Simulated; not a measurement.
**Nudged elastic band run: Be₈GeO₈**

Input:

```yaml
crystal:
  lattice:
    - [-2.694277, -4.666624, 0.0]
    - [4.041415, -2.333312, 0.0]
    - [0.0, 0.0, 4.376019]
  atoms:
    - { symbol: Be, position: [0.45054722, 0.32162993, -0.01578067] }
    - { symbol: Be, position: [0.45927724, 0.6620504, 0.48190188] }
    - { symbol: O, position: [0.4894557, 0.34527202, 0.34417192] }
    - { symbol: O, position: [0.39824743, 0.61535959, 0.83009154] }
    - { symbol: Be, position: [0.24281657, 0.83596995, 0.02073624] }
    - { symbol: Be, position: [0.25306518, 0.18510099, 0.51271859] }
    - { symbol: O, position: [0.24289823, 0.86895353, 0.38449232] }
    - { symbol: O, position: [0.22220642, 0.1456282, 0.87981199] }
    - { symbol: Be, position: [-0.0007102, 0.33198616, 0.04123104] }
    - { symbol: Be, position: [0.02979215, 0.69158861, 0.56516681] }
    - { symbol: O, position: [0.03957557, 0.39178599, 0.41086969] }
    - { symbol: O, position: [0.00083225, 0.6683891, 0.93664975] }
    - { symbol: Be, position: [0.68876975, 0.63383297, -0.15185881] }
    - { symbol: Be, position: [0.7712421, 0.27586192, 0.47841292] }
    - { symbol: O, position: [0.73895975, 0.77391279, 0.53738556] }
    - { symbol: O, position: [0.72609931, 0.29204825, 0.82535633] }
    - { symbol: Ge, position: [0.75367942, -0.0509578, 0.14690957] }
basis:
  ecutwfc: 420.0
kpoints:
  mp_grid: { grid: [3, 3, 3] }
hamiltonian:
  xc: pbe
  pseudopotentials: { kind: paw, paw: { folder: soft_1 } }
scf:
  occupations: { method: fermi_dirac, width: 0.05 }
  lower_state_search: "off"
neb:
  images: 3
  f_tol: 0.03
  initial_path: idpp
  max_iterations: 35
  final_atoms:
    - { symbol: Be, position: [0.52436441, 0.2596452, 0.00895861] }
    - { symbol: Be, position: [0.48027234, 0.68382113, 0.32449535] }
    - { symbol: O, position: [0.4905261, 0.32143304, 0.35438965] }
    - { symbol: O, position: [0.72234332, 0.49053319, 0.92016168] }
    - { symbol: Be, position: [0.21224362, 0.94680257, 0.05722719] }
    - { symbol: Be, position: [0.23011106, 0.23223481, 0.51254842] }
    - { symbol: O, position: [0.18662897, 0.92455407, 0.3916244] }
    - { symbol: O, position: [0.22980941, 0.24533892, 0.88415872] }
    - { symbol: Be, position: [0.00407169, 0.43063588, 0.02266099] }
    - { symbol: Be, position: [-0.01888961, 0.71763596, 0.5121121] }
    - { symbol: O, position: [-0.01425165, 0.39173246, 0.3910124] }
    - { symbol: O, position: [0.04605194, 0.7461447, 0.87211502] }
    - { symbol: Be, position: [0.79876396, 0.81883294, 0.01070413] }
    - { symbol: Be, position: [0.73725674, 0.180439, 0.48955828] }
    - { symbol: O, position: [0.7472237, 0.85856541, 0.3456394] }
    - { symbol: O, position: [0.67480694, 0.04444152, 0.81615296] }
    - { symbol: Ge, position: [0.4457122, -0.28933882, -0.21173065] }
  order_check: true
```

Command:

```bash
$ dft run input.yaml --threads 1 --pin off --max-ram 3072MiB --backend cpu --events-out ev --progress --plain --runs-dir out
```

Output, in part (warnings, iteration lines):

```
NEB end point (image 0): max|allowed force component| = 8.012e-3 eV/Å (the criterion of neb.relax_end_points is 1.000e-2)
NEB end point (image 4): max|allowed force component| = 1.841e-2 eV/Å (the criterion of neb.relax_end_points is 1.000e-2)
NEB iter   1: max|band force component| = 1.033e1 eV/Å  barrier→ = 12.1713 eV  barrier← = 11.4584 eV  Δτ_max = 0.1255 Å  (49 SCF iters)
NEB iter   2: max|band force component| = 4.790e0 eV/Å  barrier→ = 9.7515 eV  barrier← = 9.0386 eV  Δτ_max = 0.1969 Å  (26 SCF iters)
NEB iter   3: max|band force component| = 4.458e0 eV/Å  barrier→ = 7.7974 eV  barrier← = 7.0844 eV  Δτ_max = 0.1963 Å  (26 SCF iters)
NEB iter   4: max|band force component| = 2.181e0 eV/Å  barrier→ = 6.8068 eV  barrier← = 6.0939 eV  Δτ_max = 0.1949 Å  (25 SCF iters)
NEB iter   5: max|band force component| = 3.361e0 eV/Å  barrier→ = 6.7189 eV  barrier← = 6.0059 eV  Δτ_max = 0.1007 Å  (26 SCF iters)
NEB iter   6: max|band force component| = 8.209e-1 eV/Å  barrier→ = 6.2946 eV  barrier← = 5.5816 eV  Δτ_max = 0.0970 Å  (24 SCF iters)
NEB iter   7: max|band force component| = 7.637e-1 eV/Å  barrier→ = 5.9355 eV  barrier← = 5.2226 eV  Δτ_max = 0.0710 Å  (23 SCF iters)
NEB iter   8: max|band force component| = 7.714e-1 eV/Å  barrier→ = 5.9035 eV  barrier← = 5.1906 eV  Δτ_max = 0.0364 Å  (21 SCF iters)
NEB iter   9: max|band force component| = 5.492e-1 eV/Å  barrier→ = 5.8433 eV  barrier← = 5.1304 eV  Δτ_max = 0.0727 Å  (21 SCF iters)
NEB iter  10: max|band force component| = 5.127e-1 eV/Å  barrier→ = 5.8389 eV  barrier← = 5.1260 eV  Δτ_max = 0.0726 Å  (24 SCF iters)
NEB iter  11: max|band force component| = 6.306e-1 eV/Å  barrier→ = 5.7671 eV  barrier← = 5.0542 eV  Δτ_max = 0.0725 Å  (20 SCF iters)
NEB iter  12: max|band force component| = 8.692e-1 eV/Å  barrier→ = 5.6596 eV  barrier← = 4.9466 eV  Δτ_max = 0.0362 Å  (21 SCF iters)
NEB iter  13: max|band force component| = 6.313e-1 eV/Å  barrier→ = 5.5998 eV  barrier← = 4.8868 eV  Δτ_max = 0.0722 Å  (20 SCF iters)
NEB iter  14: max|band force component| = 9.305e-1 eV/Å  barrier→ = 5.4765 eV  barrier← = 4.7636 eV  Δτ_max = 0.0725 Å  (21 SCF iters)
NEB iter  15: max|band force component| = 9.370e-1 eV/Å  barrier→ = 5.2911 eV  barrier← = 4.5781 eV  Δτ_max = 0.1445 Å  (21 SCF iters)
NEB iter  16: max|band force component| = 1.027e0 eV/Å  barrier→ = 4.8950 eV  barrier← = 4.1821 eV  Δτ_max = 0.1461 Å  (24 SCF iters)
NEB iter  17: max|band force component| = 2.808e0 eV/Å  barrier→ = 4.8867 eV  barrier← = 4.1738 eV  Δτ_max = 0.0723 Å  (24 SCF iters)
NEB iter  18: max|band force component| = 1.122e0 eV/Å  barrier→ = 4.5540 eV  barrier← = 3.8411 eV  Δτ_max = 0.1428 Å  (21 SCF iters)
NEB iter  19: max|band force component| = 9.581e-1 eV/Å  barrier→ = 4.3547 eV  barrier← = 3.6417 eV  Δτ_max = 0.0645 Å  (25 SCF iters)
NEB iter  20: max|band force component| = 6.931e-1 eV/Å  barrier→ = 4.2269 eV  barrier← = 3.5140 eV  Δτ_max = 0.0724 Å  (21 SCF iters)
NEB iter  21: max|band force component| = 8.247e-1 eV/Å  barrier→ = 4.1497 eV  barrier← = 3.4368 eV  Δτ_max = 0.0363 Å  (22 SCF iters)
NEB iter  22: max|band force component| = 3.975e-1 eV/Å  barrier→ = 4.0643 eV  barrier← = 3.3513 eV  CI = image 2  Δτ_max = 0.0716 Å  (22 SCF iters)
NEB iter  23: max|band force component| = 6.235e-1 eV/Å  barrier→ = 3.9932 eV  barrier← = 3.2802 eV  CI = image 2  Δτ_max = 0.0361 Å  (24 SCF iters)
NEB iter  24: max|band force component| = 6.513e-1 eV/Å  barrier→ = 3.9503 eV  barrier← = 3.2374 eV  CI = image 2  Δτ_max = 0.0705 Å  (21 SCF iters)
NEB iter  25: max|band force component| = 5.623e-1 eV/Å  barrier→ = 3.9979 eV  barrier← = 3.2850 eV  CI = image 2  Δτ_max = 0.0706 Å  (22 SCF iters)
NEB iter  26: max|band force component| = 4.099e-1 eV/Å  barrier→ = 4.0631 eV  barrier← = 3.3501 eV  CI = image 2  Δτ_max = 0.1413 Å  (22 SCF iters)
NEB iter  27: max|band force component| = 5.950e-1 eV/Å  barrier→ = 3.8688 eV  barrier← = 3.1558 eV  CI = image 2  Δτ_max = 0.1298 Å  (25 SCF iters)
NEB iter  28: max|band force component| = 4.317e-1 eV/Å  barrier→ = 4.0139 eV  barrier← = 3.3010 eV  CI = image 2  Δτ_max = 0.1169 Å  (24 SCF iters)
NEB iter  29: max|band force component| = 6.140e-1 eV/Å  barrier→ = 4.1282 eV  barrier← = 3.4153 eV  CI = image 2  Δτ_max = 0.0611 Å  (23 SCF iters)
NEB iter  30: max|band force component| = 5.152e-1 eV/Å  barrier→ = 4.1644 eV  barrier← = 3.4514 eV  CI = image 2  Δτ_max = 0.0596 Å  (21 SCF iters)
NEB iter  31: max|band force component| = 7.064e-1 eV/Å  barrier→ = 4.2018 eV  barrier← = 3.4888 eV  CI = image 2  Δτ_max = 0.0309 Å  (20 SCF iters)
NEB iter  32: max|band force component| = 3.390e-1 eV/Å  barrier→ = 4.1763 eV  barrier← = 3.4634 eV  CI = image 2  Δτ_max = 0.0620 Å  (19 SCF iters)
NEB iter  33: max|band force component| = 4.055e-1 eV/Å  barrier→ = 4.1534 eV  barrier← = 3.4404 eV  CI = image 2  Δτ_max = 0.0635 Å  (20 SCF iters)
NEB iter  34: max|band force component| = 4.394e-1 eV/Å  barrier→ = 4.1271 eV  barrier← = 3.4141 eV  CI = image 2  Δτ_max = 0.0899 Å  (20 SCF iters)
NEB iter  35: max|band force component| = 3.145e-1 eV/Å  barrier→ = 4.1450 eV  barrier← = 3.4320 eV  CI = image 2  Δτ_max = 0.0995 Å  (21 SCF iters)
Error: NEB band did not converge after 35 iterations: max|band force component| = 3.15e-1 eV/Å (threshold 3.0e-2); raise `neb.max_iterations` in a new run, which can start from the last band evaluated (`neb.initial_path`, with `crystal.atoms` and `neb.final_atoms` set to its first and last images), …
```

It did not converge within its limit. The band didn't meet its force threshold, so its energies are provisional: the largest band force was still 0.31 eV/Å, and over the last iterations the top moved between 4.13 and 4.15 eV. Neighbouring images lie up to 1.9 Å apart, so the band is torn or far too coarse. Limits of this set-up: coarse k mesh, a small cell, in which the defect meets its images.

Final band (atoms are numbered from 1 in the order of the input):

```json
{"image": "0", "path coordinate (Å)": "0.00", "energy (eV)": "0.00", "Be1–Be13 (Å)": "2.03", "Be2–O4 (Å)": "1.57", "O4–Be5 (Å)": "1.57"}
{"image": "1", "path coordinate (Å)": "1.65", "energy (eV)": "3.09", "Be1–Be13 (Å)": "2.17", "Be2–O4 (Å)": "1.51", "O4–Be5 (Å)": "2.46"}
{"image": "2", "path coordinate (Å)": "3.30", "energy (eV)": "4.14", "Be1–Be13 (Å)": "1.94", "Be2–O4 (Å)": "1.50", "O4–Be5 (Å)": "3.74"}
{"image": "3", "path coordinate (Å)": "5.15", "energy (eV)": "3.60", "Be1–Be13 (Å)": "2.41", "Be2–O4 (Å)": "2.22", "O4–Be5 (Å)": "3.31"}
{"image": "4", "path coordinate (Å)": "7.01", "energy (eV)": "0.71", "Be1–Be13 (Å)": "2.53", "Be2–O4 (Å)": "2.38", "O4–Be5 (Å)": "3.44"}
```

Run time: 17 min on 1 thread of Arm Neoverse V2, with other jobs on the host, peak memory 0.51 GiB.
